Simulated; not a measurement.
**Ge3Bi4O12: lattice vibrations and screening**

Aim: for Ge3Bi4O12, relax the cell, relax to small forces and stress and get the zone-centre modes.

Method: DFT PBEsol, scalar-relativistic, plane waves, PAW.

## (1) Starting point

The structure is cubic, space group I-43d (No. 220). The conventional cell has a = 10.497 Å, b = 10.497 Å, c = 10.497 Å, α = 90.00°, β = 90.00°, γ = 90.00°. Ge (site symmetry -4) has 4 O at 1.74 Å as nearest neighbours. Bi (site symmetry 3) has 3 O at 2.16 Å as nearest neighbours. O (site symmetry 1) is surrounded by 1 Ge at 1.74 Å and 1 Bi at 2.16 Å.

Coordinates:

```
CELL_PARAMETERS angstrom
-5.24850 5.24850 5.24850
5.24850 -5.24850 5.24850
5.24850 5.24850 -5.24850
ATOMIC_POSITIONS crystal
Ge 0.25000 0.62500 0.37500
Ge 0.37500 0.25000 0.62500
Ge 0.75000 0.87500 0.12500
Ge 0.12500 0.75000 0.87500
Ge 0.62500 0.37500 0.25000
Ge 0.87500 0.12500 0.75000
Bi 0.17492 0.17492 0.17492
Bi 0.82508 0.50000 0.00000
Bi 0.50000 0.00000 0.32508
Bi 0.00000 0.82508 0.50000
Bi 0.32508 0.50000 0.00000
Bi 0.67492 0.67492 0.67492
Bi 0.00000 0.32508 0.50000
Bi 0.50000 0.00000 0.82508
O 0.41546 0.35821 0.19621
O 0.64179 0.33800 0.05725
O 0.66200 0.21925 0.30379
O 0.78075 0.58454 0.44275
O 0.08454 0.28075 0.94275
O 0.85821 0.91546 0.69621
O 0.83800 0.14179 0.55725
O 0.71925 0.16200 0.80379
O 0.19621 0.41546 0.35821
O 0.05725 0.64179 0.33800
O 0.30379 0.66200 0.21925
O 0.44275 0.78075 0.58454
O 0.94275 0.08454 0.28075
O 0.69621 0.85821 0.91546
O 0.55725 0.83800 0.14179
O 0.80379 0.71925 0.16200
O 0.58454 0.44275 0.78075
O 0.35821 0.19621 0.41546
O 0.33800 0.05725 0.64179
O 0.21925 0.30379 0.66200
O 0.91546 0.69621 0.85821
O 0.14179 0.55725 0.83800
O 0.16200 0.80379 0.71925
O 0.28075 0.94275 0.08454
```

The structure comes from the Crystallography Open Database.

(A quick probe on a coarse mesh, which set the mesh and smearing, is not shown.)

## (3) The relaxation

input.yaml

```yaml
crystal:
  lattice:
    - [-5.2485, 5.2485, 5.2485]
    - [5.2485, -5.2485, 5.2485]
    - [5.2485, 5.2485, -5.2485]
  atoms:
    - { symbol: Ge, position: [0.25, 0.625, 0.375] }
    - { symbol: Ge, position: [0.375, 0.25, 0.625] }
    - { symbol: Ge, position: [0.75, 0.875, 0.125] }
    - { symbol: Ge, position: [0.125, 0.75, 0.875] }
    - { symbol: Ge, position: [0.625, 0.375, 0.25] }
    - { symbol: Ge, position: [0.875, 0.125, 0.75] }
    - { symbol: Bi, position: [0.17492, 0.17492, 0.17492] }
    - { symbol: Bi, position: [0.82508, 0.5, 0.0] }
    - { symbol: Bi, position: [0.5, 0.0, 0.32508] }
    - { symbol: Bi, position: [0.0, 0.82508, 0.5] }
    - { symbol: Bi, position: [0.32508, 0.5, 0.0] }
    - { symbol: Bi, position: [0.67492, 0.67492, 0.67492] }
    - { symbol: Bi, position: [0.0, 0.32508, 0.5] }
    - { symbol: Bi, position: [0.5, 0.0, 0.82508] }
    - { symbol: O, position: [0.41546, 0.35821, 0.19621] }
    - { symbol: O, position: [0.64179, 0.338, 0.05725] }
    - { symbol: O, position: [0.662, 0.21925, 0.30379] }
    - { symbol: O, position: [0.78075, 0.58454, 0.44275] }
    - { symbol: O, position: [0.08454, 0.28075, 0.94275] }
    - { symbol: O, position: [0.85821, 0.91546, 0.69621] }
    - { symbol: O, position: [0.838, 0.14179, 0.55725] }
    - { symbol: O, position: [0.71925, 0.162, 0.80379] }
    - { symbol: O, position: [0.19621, 0.41546, 0.35821] }
    - { symbol: O, position: [0.05725, 0.64179, 0.338] }
    - { symbol: O, position: [0.30379, 0.662, 0.21925] }
    - { symbol: O, position: [0.44275, 0.78075, 0.58454] }
    - { symbol: O, position: [0.94275, 0.08454, 0.28075] }
    - { symbol: O, position: [0.69621, 0.85821, 0.91546] }
    - { symbol: O, position: [0.55725, 0.838, 0.14179] }
    - { symbol: O, position: [0.80379, 0.71925, 0.162] }
    - { symbol: O, position: [0.58454, 0.44275, 0.78075] }
    - { symbol: O, position: [0.35821, 0.19621, 0.41546] }
    - { symbol: O, position: [0.338, 0.05725, 0.64179] }
    - { symbol: O, position: [0.21925, 0.30379, 0.662] }
    - { symbol: O, position: [0.91546, 0.69621, 0.85821] }
    - { symbol: O, position: [0.14179, 0.55725, 0.838] }
    - { symbol: O, position: [0.162, 0.80379, 0.71925] }
    - { symbol: O, position: [0.28075, 0.94275, 0.08454] }
basis:
  ecutwfc: 420
kpoints:
  mp_grid: { grid: [4, 4, 4] }
hamiltonian:
  xc: pbesol
scf:
  occupations: { method: gaussian, width: 0.02 }
output:
  forces: true
  stress: true
  eigenvalues: true
  write_density: true
  write_potential: true
  elf: true
  volumetric_format: npy
relax:
  adjacent_minimum: "off"
  f_tol: 0.005
  max_steps: 80
  cell: { stress_tol: 0.05 }
```

Command:

```sh
$ dft run input.yaml --threads 8 --pin off --max-ram 22528MiB --backend cpu --events-out ev --progress --plain --runs-dir out
```

The session goes on with these runs: relaxing to 0.001 eV/Å; zone-centre modes.

Q: Predict the outcome of this session. Wanted: relaxed cell; volume; formation energy; optical modes at Γ; ε∞, principal values; ε0 with the ions free; mean Born charges; LO modes for q along x.

**Answer**, as computed:

| quantity | value |
| --- | --- |
| relaxed cell (conventional) | a = 10.500 Å, b = 10.500 Å, c = 10.500 Å, α = 90.00°, β = 90.00°, γ = 90.00° |
| space group (0.01 Å) | I-43d (No. 220) |
| volume | 15.23 Å³/atom |
| formation energy (elements from runs with the same settings, not shown) | -1.53 eV/atom |
| optical modes at Γ (without the LO field) | 47 to 781 cm⁻¹ |
| ε∞, principal values | 4.68 |
| ε0 with the ions free | 16.6 |
| mean Born charges | Ge +3.70, Bi +4.31, O -2.36 e |
| LO modes for q along x | 65, 160, 203, 229, 279, 370, 430, 440, 676, 778 cm⁻¹ |

**Reading.** Relaxation left the volume within 0.5 % of the start. All optical modes at Γ are real, so no distortion that keeps the cell lowers the energy to second order; that says nothing of other wave vectors. The ions give 72 % of the static dielectric constant. Measured lines, each beside the nearest calculated frequency (matched by position alone): 90 measured, 90 calculated; 201 measured, 203 calculated; 361 measured, 369 calculated; 816 measured, 781 calculated cm⁻¹; the first is 90 cm⁻¹ (300 K; “Orbital angular momentum impact on light scattering by phonons tested experimentally”, 2024, arxiv:2410.20983). Spin-orbit coupling is left out, which matters for the bands of Bi.

**Sources of the measured values.**

The measurements concern single crystals of the cubic phase at room temperature. They cover zone-centre optic modes and the high-frequency permittivity [1], and acoustic phonons at small wavevector [2].

The optic modes come from infrared reflectivity and polarized Raman scattering on polished crystals. The transverse F₂ modes include 64, 149, 180, 363, 394, 446, 702 and 730 cm⁻¹ [1]. These can be compared directly with zone-centre frequencies calculated without the macroscopic electric field. Two longitudinal F₂ modes lie at 780 and 818 cm⁻¹ [1], and for these the calculation needs the non-analytic term, built from Born charges and the electronic permittivity. The 780 cm⁻¹ mode is paired with the transverse one at 730 cm⁻¹ [1], a splitting of 50 cm⁻¹ that tests the charges as well as the force constants.

The A₁ modes are at 90, 201, 361 and 816 cm⁻¹, and the E modes include 123, 142, 244, 266, 403, 409 and 719 cm⁻¹ [1]. Neither symmetry is infrared-active, so no longitudinal-transverse splitting enters. E modes are also tabulated at the same frequencies as the lowest and highest A₁ modes [1]. The A₁ mode at 361 cm⁻¹ is only 2 cm⁻¹ from a transverse F₂ mode. Calculated modes are therefore best matched by symmetry first and by frequency second.

The high-frequency permittivity is 4.335, obtained by fitting a factorized damped-harmonic model to the reflectivity, and it is reported to agree with earlier work [1]. Its counterpart is the electronic permittivity with the ions held fixed, not the static dielectric constant. As a parameter of a fit, it is a less strict test than its four figures suggest.

The acoustic data come from heterodyne-detected transient gratings on a (310)-cut crystal 1 mm thick. The dispersion was fitted with a term linear in wavevector plus terms that vary with in-plane angle. The linear coefficients are 0.6521 ± 0.0002 GHz µm for the longitudinal branch and 0.4041 ± 0.0001 GHz µm for the transverse one [2]. Multiplied by 2π, they correspond to velocities of about 4.1 and 2.5 km/s. The matching calculated quantity is the velocity from the elastic constants, averaged over directions in the (310) plane, not the velocity along a cube axis. The transverse signal is the fainter of the two [2]. A longitudinal peak at 1.63 GHz in a representative spectrum [2] depends on the grating wavevector and is not a material constant.

Thermal expansion and anharmonicity are expected to make the room-temperature sound velocities lower than those of a static lattice. The quoted fit uncertainties do not include this difference. The Ge–O stretching modes, at about 700 cm⁻¹ and above, are also expected to lie below their static harmonic values.

Sources

[1] "Orbital angular momentum impact on light scattering by phonons tested experimentally" (2024, arXiv:2410.20983)
[2] "BGO relaxation dynamics probed with heterodyne detected optical transient gratings" (2023, arXiv:2309.02308)

“Orbital angular momentum impact on light scattering by phonons tested experimentally”, 2024, arxiv:2410.20983 reports, for a bulk crystal of Ge3Bi4O12 at 300 K: Raman line 90 cm⁻¹.

Wall times: PBEsol single point (38 atoms), 6.3 s; PBEsol cell relaxation (2 runs, 38 atoms), 29 to 52 s each; PBEsol phonon run, 12 min. They ran on 8 threads of AMD EPYC 9R45 (Zen 5). The times give a sense of scale, and aren't a controlled comparison. The hosts were shared, and the program was a development build.
